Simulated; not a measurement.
**AgCl: response to strain**

AgCl is deformed so: zz strain of -1 %. What stress and forces result, by LAPW, PAW and all-electron datasets made for the crystal?

Computed with an electronic-structure code (DFT PBEsol, scalar-relativistic, unless a step's input says otherwise).

## Step 1: The system as given

The structure is orthorhombic, space group Cmcm (No. 63). Conventional cell: a = 3.742 Å, b = 11.113 Å, c = 3.924 Å, α = 90.00°, β = 90.00°, γ = 90.00°. Ag (site symmetry m2m) is surrounded by 5 Cl at 2.73 to 2.91 Å and 2 Ag at 3.02 Å. Around Cl (site symmetry m2m) lie 5 Ag at 2.73 to 2.91 Å.

Coordinates:

```
CELL_PARAMETERS angstrom
1.87091 -5.55660 0.00000
1.87091 5.55660 0.00000
0.00000 0.00000 3.92404
ATOMIC_POSITIONS crystal
Ag 0.39656 0.60344 0.75000
Ag 0.60344 0.39656 0.25000
Cl 0.86545 0.13455 0.25000
Cl 0.13455 0.86545 0.75000
```

Atoms are numbered in the order of the input: Ag1, Ag2, Cl3, Cl4.

## Step 2: After the deformation

Space group Cmcm before, Cmcm after.

## Step 3: All-electron LAPW

input.yaml

```yaml
crystal:
  lattice:
    - [1.870909703, -5.5565952358, 0.0]
    - [1.870909703, 5.5565952358, 0.0]
    - [0.0, 0.0, 3.8847969765]
  atoms:
    - { symbol: Ag, position: [0.3965554, 0.6034446, 0.75] }
    - { symbol: Ag, position: [0.6034446, 0.3965554, 0.25] }
    - { symbol: Cl, position: [0.86544873, 0.13455127, 0.25] }
    - { symbol: Cl, position: [0.13455127, 0.86544873, 0.75] }
kpoints:
  mp_grid: { grid: [9, 9, 8] }
  band_path:
    path:
      - [0.0, 0.0, 0.0]
      - [-0.5, 0.5, 0.0]
      - [-0.2783418463, 0.7216581537, 0.0]
      - [0.2783418463, 0.2783418463, 0.0]
      - [0.0, 0.0, 0.0]
      - [0.0, 0.0, 0.5]
      - [0.2783418463, 0.2783418463, 0.5]
      - [-0.2783418463, 0.7216581537, 0.5]
      - [-0.5, 0.5, 0.5]
    npoints: 5
scf:
  occupations: { method: fermi_dirac, width: 0.03 }
hamiltonian:
  xc: pbesol
  pseudopotentials: { kind: all_electron, lapw: { basis_error: 0.001 } }
output:
  forces: true
  stress: true
  eigenvalues: true
```

Run with:

```bash
dft run input.yaml --threads 1 --pin off --max-ram 6144MiB --backend cpu --events-out ev --progress --plain --runs-dir out
```

The log of the run (excerpt; [...] marks lines left out):

```text
LAPW: plane waves up to 7.594 Å⁻¹, error target 1.0e-3 eV per atom; small_component_spin mean_spin; Cl in spheres of 1.217 Å, 15 of its electrons in bands, Dirac shells []; Ag in spheres of 1.502 Å, 19 of its electrons in bands, Dirac shells []
[...]
Pseudopotentials: kind: all_electron
Pseudopotential: Ag, LAPW, valence charge 19, Koelling and Harmon's equation, gaussian nucleus
Pseudopotential: Cl, LAPW, valence charge 15, Koelling and Harmon's equation, gaussian nucleus
Functional definition: PBEsol
[...]
Crystal: 4 atoms, lattice volume = 80.772 Å³
Basis set: ecut = 219.73470810802704 eV, 613 PW (Γ), FFT grids on a1+a2, a2, a3, exchange–correlation at level 2
Bands: 41, of which v1, the nominal top of the filled ones, is band 34 counted from 1 (33 counted from 0)
Symmetry: 8 space group operations
Space group: Cmcm (ITA 63), of the structure as read, at distance tolerance 4.3e-5 Å
k-points: 125 of 648
[...]
SCF iter   1: F=—  HF=-314256.612361 eV  |F-HF|=—  |Δ(HF+E_count)|=         —  Δρ=2.21e-2  dr2=8.17e-1  ethr=1.20e-3  ⟨swp⟩=2.0  Hψ=33748  notcnv=0
[...]
the basis was enlarged: its passes take 267.3 KiB over the memory plan, 1 of 1 planned eigensolver slots
[...]
SCF iter   9: F=-314256.139935 eV  HF=-314256.139935 eV  |F-HF|=3.49e-8  |Δ(HF+E_count)|=   5.02e-8  Δρ=6.41e-6  dr2=5.84e-8  ethr=4.16e-10  ⟨swp⟩=2.0  Hψ=15003  notcnv=0
[...]
NSCF: frozen V_eff on 41 k-points
SCF converged after 9 iterations
Free energy (F): -314256.139935 eV
[...]
E sigma→0 (E₀):  -314256.139927 eV
Entropy (-TS):   -0.000017 eV (-0.004 meV/atom)
Fermi energy:    9.966800 eV
[...]
--- Forces (eV/Å), atoms counted from 1 ---
  atom   1  Ag    -0.00000000    -0.02535648     0.00000000
  atom   2  Ag     0.00000000     0.02535648     0.00000000
  atom   3  Cl    -0.00000000    -0.01260640     0.00000000
  atom   4  Cl     0.00000000     0.01260640     0.00000000
[...]
--- Stress (GPa, compression-positive) ---
       -2.452541       0.000000      -0.000000
        0.000000      -1.926962      -0.000000
       -0.000000      -0.000000      -2.601870
  P = ⅓ Tr σ = -2.3271 GPa (-23.271 kbar)
--- Band table (eV; the first three rows and the last of 125) ---
[...]
```

Run time: 1.7 min. Hardware: 1 thread of Arm Neoverse V2, shared host; peak memory 0.81 GiB.

Read from it: pressure -2.33 GPa; gap 0.32 eV, indirect from C0–Σ0 to Γ; largest force 0.025 eV/Å.

## Step 4: PAW with frozen cores

input.yaml

```yaml
crystal:
  lattice:
    - [1.870909703, -5.5565952358, 0.0]
    - [1.870909703, 5.5565952358, 0.0]
    - [0.0, 0.0, 3.8847969765]
  atoms:
    - { symbol: Ag, position: [0.3965554, 0.6034446, 0.75] }
    - { symbol: Ag, position: [0.6034446, 0.3965554, 0.25] }
    - { symbol: Cl, position: [0.86544873, 0.13455127, 0.25] }
    - { symbol: Cl, position: [0.13455127, 0.86544873, 0.75] }
kpoints:
  mp_grid: { grid: [9, 9, 8] }
scf:
  occupations: { method: fermi_dirac, width: 0.03 }
hamiltonian:
  xc: pbesol
  pseudopotentials: { kind: paw }
output:
  forces: true
  stress: true
  eigenvalues: true
  efg: { contact_densities: true }
```

Run with:

```bash
dft run input.yaml --threads 1 --pin off --max-ram 6144MiB --backend cpu --events-out ev --progress --plain --runs-dir out
```

The log of the run (excerpt; [...] marks lines left out):

```text
Ag: output.efg is read without spin–orbit coupling, which moves field gradients at and beside such atoms by some per cent and up to a factor of two; PAW files take it under magnetization.noncollinear and magnetization.spin_orbit
[...]
Pseudopotentials: kind: paw
Pseudopotential: Ag, paw, valence charge 19, recommended cutoff 420 eV (normal)
Pseudopotential: Cl, paw, valence charge 7, recommended cutoff 420 eV (normal)
[... 1 set-up line as earlier in the session ...]
[...]
Crystal: 4 atoms, lattice volume = 80.772 Å³
Basis set: ecut = 420 eV, 1577 PW (Γ), exchange–correlation on 80×80×54 points (8 copies of the dense FFT grid, shifted against one another)
Bands: 32, of which v1, the nominal top of the filled ones, is band 26 counted from 1 (25 counted from 0)
[... 2 set-up lines as earlier in the session ...]
k-points: 125 of 648
[...]
--- Stress (GPa, compression-positive) ---
       -2.462255       0.000000      -0.000000
        0.000000      -1.927379      -0.000000
       -0.000000      -0.000000      -2.612117
  P = ⅓ Tr σ = -2.3339 GPa (-23.339 kbar)
--- PAW observables at the nuclei: V_zz in 10²¹ V/m², potentials from the cell's mean, atoms counted from 1 ---
  atom   1  Ag V_zz =    +5.083638   η = 0.0183   by run symmetry: allowed
            electrostatic potential = -7475.844008 V   contact ρ = 946936.243903 e/Å³
  atom   2  Ag V_zz =    +5.083638   η = 0.0183   by run symmetry: allowed
            electrostatic potential = -7475.844008 V   contact ρ = 946936.243903 e/Å³
  atom   3  Cl V_zz =    -5.826979   η = 0.3298   by run symmetry: allowed
            electrostatic potential = -1778.321174 V   contact ρ = 24020.757185 e/Å³
  atom   4  Cl V_zz =    -5.826979   η = 0.3298   by run symmetry: allowed
            electrostatic potential = -1778.321174 V   contact ρ = 24020.757185 e/Å³
--- Band table (eV; the first three rows and the last of 125) ---
[...]
```

Run time: 17 s. Hardware: 1 thread of Arm Neoverse V2, shared host; peak memory 0.53 GiB.

Read from it: pressure -2.33 GPa; gap on the k mesh 0.33 eV; largest force 0.025 eV/Å; Vzz Ag1 5.08 (η = 0.02), Cl3 -5.83 (η = 0.33) (10²¹ V/m²).

## Step 5: All-electron PAW on datasets made for the crystal

Changes to input.yaml since step 4:

```diff
@@ -16,3 +16,3 @@
   xc: pbesol
-  pseudopotentials: { kind: paw }
+  pseudopotentials: { kind: all_electron, datasets: crystal }
 output:
```

Run with:

```bash
dft run input.yaml --threads 1 --pin off --max-ram 6144MiB --backend cpu --events-out ev --progress --plain --runs-dir out
```

The log of the run:

```text
hamiltonian.pseudopotentials.datasets: crystal makes datasets for this crystal and solves the spheres of its atoms anew in each pass: cutoff 260.0 eV, the density's 1040.0 eV; for an error of 0.50 meV an atom under PBE, 2.0 meV for the cell; an energy difference from a run of another recipe may be off by several times the error for the cell, under r2SCAN by more, where some 0.1 meV an atom stays at smaller errors; Cl in spheres of 1.339 Å, 7 of its electrons in bands; Ag in spheres of 1.376 Å, 11 of its electrons in bands, 8 on its site; only band paths and densities of states list, in semicore columns, the levels of the semicore shells that are solved separately: 4s of Ag, 4p of Ag
Ag: output.efg is read without spin–orbit coupling, which moves field gradients at and beside such atoms by some per cent and up to a factor of two; PAW files take it under magnetization.noncollinear and magnetization.spin_orbit
Engine: dft
[... 1 set-up line as earlier in the session ...]
Pseudopotential: Ag, paw, valence charge 19, recommended cutoff 260 eV (normal), Koelling and Harmon's equation, gaussian nucleus
Pseudopotential: Cl, paw, valence charge 7, recommended cutoff 260 eV (normal), Koelling and Harmon's equation, gaussian nucleus
[... 1 set-up line as earlier in the session ...]
  exchange = pbesol_x
  correlation = pbesol_c
Crystal: 4 atoms, lattice volume = 80.772 Å³
Basis set: ecut = 260 eV, 773 PW (Γ), exchange–correlation on 64×64×48 points (8 copies of the dense FFT grid, shifted against one another)
Bands: 22, of which v1, the nominal top of the filled ones, is band 18 counted from 1 (17 counted from 0)
[... 2 set-up lines as earlier in the session ...]
k-points: 125 of 648
Non-local potential: Ag, projectors of the file, l = 0: 1, l = 1: 1, l = 2: 2
Non-local potential: Cl, projectors of the file, l = 0: 1, l = 1: 1
PAW form: soft (Blöchl's): semilocal exchange-correlation on the pseudo side does not see the compensation charge
PAW one-centre angular grid: Ag, 590 points (default); XC on its mesh's 1875 points in the sphere
PAW one-centre angular grid: Cl, 110 points (default); XC on its mesh's 1971 points in the sphere
Initial density: superposition of atomic densities (neutral atoms: chi_scale 0, normalization atom)
Initial wavefunctions: pseudopotential atomic-orbital guess
Functional: x = pbesol(κ = 0.804, μ = 0.12345679012345678), c = pbesol(β = 0.046)
iter 1 solved again at ethr=3.34e-3 eV; its pass at ethr=1.00e-1 eV (dr2=1.20e0 eV) is discarded
SCF iter   1: F=—  HF=-314256.597446 eV  |F-HF|=—  |Δ(HF+E_count)|=         —  Δρ=2.93e-2  dr2=1.46e0  ethr=3.34e-3  ⟨swp⟩=3.5  Hψ=13948  notcnv=0
preconditioner: auto → none  [insulator: Δε(μ)=0.176 eV  Ē_g=9.018 eV  σ=0.030 eV  W_gap=0.81  n_scr=14 (ndim 8)  ℏωp=24.8 eV  f_vac=0.000  D(μ)=0.03/eV (n_scr^D=0)  ε∞_Penn≈8.6]
SCF iter   2: F=—  HF=-314256.237286 eV  |F-HF|=—  |Δ(HF+E_count)|=   3.60e-1  Δρ=1.88e-2  dr2=2.70e-1  ethr=3.34e-3  ⟨swp⟩=3.4  Hψ=8067  notcnv=0  defer=1
iter 3 solved again at ethr=3.62e-5 eV; its pass at ethr=7.51e-4 eV (dr2=1.30e-2 eV) is discarded
SCF iter   3: F=—  HF=-314256.140894 eV  |F-HF|=—  |Δ(HF+E_count)|=   9.64e-2  Δρ=4.62e-3  dr2=1.35e-2  ethr=3.62e-5  ⟨swp⟩=2.2  Hψ=13735  notcnv=0  defer=20
SCF iter   4: F=—  HF=-314256.139976 eV  |F-HF|=—  |Δ(HF+E_count)|=   9.18e-4  Δρ=1.52e-3  dr2=4.20e-3  ethr=3.62e-5  ⟨swp⟩=3.2  Hψ=7184  notcnv=0  defer=7
SCF iter   5: F=—  HF=-314256.140712 eV  |F-HF|=—  |Δ(HF+E_count)|=   7.36e-4  Δρ=3.70e-4  dr2=1.28e-4  ethr=1.17e-5  ⟨swp⟩=2.9  Hψ=6858  notcnv=0  defer=4
SCF iter   6: F=—  HF=-314256.140668 eV  |F-HF|=—  |Δ(HF+E_count)|=   4.46e-5  Δρ=1.64e-4  dr2=1.75e-5  ethr=3.55e-7  ⟨swp⟩=3.0  Hψ=6612  notcnv=0  defer=1
SCF iter   7: F=—  HF=-314256.140672 eV  |F-HF|=—  |Δ(HF+E_count)|=   4.15e-6  Δρ=8.88e-5  dr2=8.61e-6  ethr=4.87e-8  ⟨swp⟩=3.0  Hψ=5857  notcnv=0  defer=1
SCF iter   8: F=—  HF=-314256.140670 eV  |F-HF|=—  |Δ(HF+E_count)|=   2.25e-6  Δρ=1.68e-5  dr2=3.11e-7  ethr=2.39e-8  ⟨swp⟩=3.0  Hψ=6437  notcnv=0  defer=1
SCF iter   9: F=-314256.140670 eV  HF=-314256.140670 eV  |F-HF|=3.70e-8  |Δ(HF+E_count)|=   6.83e-8  Δρ=7.82e-6  dr2=4.90e-8  ethr=8.65e-10  ⟨swp⟩=3.0  Hψ=7007  notcnv=0  defer=1
SCF 1 converged in 9 iterations: F = -314256.140670 eV  dr2 = 4.90e-8
  Residual-converged pass: ⟨swp⟩=3.0  Hψ=6221  notcnv=0  max |occ|·‖R‖ = 6.6e-6 eV (tolerance 6.7e-6 eV)  dr2=5.61e-8  dr2_onsite=2.32e-8  max |Δocc| = 1.4e-9
SCF converged after 9 iterations
Free energy (F): -314256.140670 eV
Harris-Foulkes:  -314256.140670 eV  (|F-HF|=3.70e-8)
Internal energy: -314256.140653 eV  (E = F + TS)
E sigma→0 (E₀):  -314256.140662 eV
Entropy (-TS):   -0.000017 eV (-0.004 meV/atom)
Past the cutoff: the bands carry plane waves up to 1.75 times it, of which those up to 1.5 times it add -0.000170 eV an atom, each by itself; the spheres take 0.000262 eV an atom off the energy for waves past 1.75 times it
By the cutoff:   a pressure is off by up to 0.007 GPa (1.2 times the spheres' own share and the shells' term, over an atom's volume, and 0.004 GPa: a bound that held against runs at twice the plane waves)
Past the cutoffs: a stress includes 0.0011 GPa for waves and charges beyond them, in addition to the slope of what the spheres take
In the spheres:  the bands' charges fall short by 2.1e-7 e at most (sound up to 1e-3), those of shells solved beside the bands by 3.0e-7 e (sound up to 5e-4)
Fermi energy:    9.966650 eV
--- Per-component energies (eV) ---
  The terms above E_closure are by the made datasets' own strengths, without shells solved beside the bands.
--- Forces (eV/Å), atoms counted from 1 ---
  atom   1  Ag    -0.00000000    -0.02558419     0.00000000
  atom   2  Ag     0.00000000     0.02558419     0.00000000
  atom   3  Cl     0.00000000    -0.01236538     0.00000000
  atom   4  Cl    -0.00000000     0.01236538     0.00000000
  max |Σ_I F_I| component: 3.47e-18 eV/Å
--- Stress (GPa, compression-positive) ---
       -2.450863       0.000000      -0.000000
        0.000000      -1.926312      -0.000000
       -0.000000      -0.000000      -2.600485
  P = ⅓ Tr σ = -2.3259 GPa (-23.259 kbar)
  It holds what live shells' own plane waves past their cutoff add
--- PAW observables at the nuclei: V_zz in 10²¹ V/m², potentials from the cell's mean, atoms counted from 1 ---
  atom   1  Ag V_zz =    +5.049357   η = 0.0161   by run symmetry: allowed
            electrostatic potential = -7473.883358 V   contact ρ = 946929.946310 e/Å³
  atom   2  Ag V_zz =    +5.049357   η = 0.0161   by run symmetry: allowed
            electrostatic potential = -7473.883358 V   contact ρ = 946929.946310 e/Å³
  atom   3  Cl V_zz =    -5.786951   η = 0.3312   by run symmetry: allowed
            electrostatic potential = -1776.933581 V   contact ρ = 24045.390603 e/Å³
  atom   4  Cl V_zz =    -5.786951   η = 0.3312   by run symmetry: allowed
            electrostatic potential = -1776.933581 V   contact ρ = 24045.390603 e/Å³
--- Band table (eV; the first three rows and the last of 125) ---
  k-point 0: bands = ["-5.4692", "-4.8358", "5.1048", "6.2478", "6.4205", "6.5409", "6.5665", "6.8150", "6.9220", "6.9927", "7.2102", "7.2247", "7.3119", "7.4078", "7.4936", "7.9533", "8.0813", "8.2387", "10.0963", "12.7620"]
  k-point 1: bands = ["-5.4187", "-4.8274", "5.1455", "5.8875", "6.1029", "6.4335", "6.4655", "6.4666", "6.7680", "6.9553", "7.1947", "7.2479", "7.4157", "7.5616", "7.9796", "8.0508", "8.1003", "8.3985", "10.6924", "13.1660"]
  k-point 2: bands = ["-5.2826", "-4.8181", "5.1981", "5.2335", "5.7041", "5.8981", "5.9196", "6.2918", "6.8854", "6.9230", "7.2463", "7.3350", "7.4328", "7.5678", "8.1884", "8.2503", "8.8541", "8.8708", "11.8029", "14.1403"]
  k-point 124: bands = ["-4.9255", "-4.9255", "4.2089", "4.2089", "5.4592", "5.4592", "5.7957", "5.7957", "7.1936", "7.1936", "7.2978", "7.2978", "7.8782", "7.8782", "8.9389", "8.9389", "9.6479", "9.6479", "13.2630", "13.2630"]
```

Wall time 31 s (1 thread of Arm Neoverse V2, shared host); peak memory 0.84 GiB.

This run gives: pressure -2.33 GPa; gap on the k mesh 0.33 eV; largest force 0.026 eV/Å; Vzz Ag1 5.05 (η = 0.02), Cl3 -5.79 (η = 0.33) (10²¹ V/m²).

## Step 6: Side by side

Stress (GPa, compression positive):

```tsv
method	xx	yy	zz	yz	xz	xy
LAPW	-2.45	-1.93	-2.60	0.00	0.00	0.00
PAW	-2.46	-1.93	-2.61	0.00	0.00	0.00
crystal datasets	-2.45	-1.93	-2.60	0.00	0.00	0.00
```

Forces (eV/Å):

```tsv
atom	LAPW x	LAPW y	LAPW z	PAW x	PAW y	PAW z	crystal datasets x	crystal datasets y	crystal datasets z
Ag1	0.000	-0.025	0.000	0.000	-0.025	0.000	0.000	-0.026	0.000
Ag2	0.000	0.025	0.000	0.000	0.025	0.000	0.000	0.026	0.000
Cl3	0.000	-0.013	0.000	0.000	-0.013	0.000	0.000	-0.012	0.000
Cl4	0.000	0.013	0.000	0.000	0.013	0.000	0.000	0.012	0.000
```

| method | pressure (GPa) | gap on the k mesh (eV) | largest force (eV/Å) | Vzz Ag1 (10²¹ V/m²) | Vzz Cl3 (10²¹ V/m²) | SCF cycles, all passes |
| --- | --- | --- | --- | --- | --- | --- |
| LAPW | -2.33 | 0.33 | 0.025 | – | – | 9 |
| PAW | -2.33 | 0.33 | 0.025 | 5.08 | -5.83 | 7 |
| crystal datasets | -2.33 | 0.33 | 0.026 | 5.05 | -5.79 | 9 |

## Step 7: What came out

```
                                 quantity                                              value
                                 pressure  LAPW -2.33, PAW -2.33, crystal datasets -2.33 GPa
largest shear or deviatoric stress (LAPW)                                           0.40 GPa
```

In words: The largest part of the stress beyond the pressure is 0.40 GPa in size, in the yy component; the atoms are carried along and not relaxed. No run of the undeformed cell stands beside it, so the pressure holds what the given cell had before the change. PAW: stress within 0.01 GPa of LAPW, forces within 1 meV/Å. Crystal datasets: stress within 0.01 GPa of LAPW, forces within 1 meV/Å.
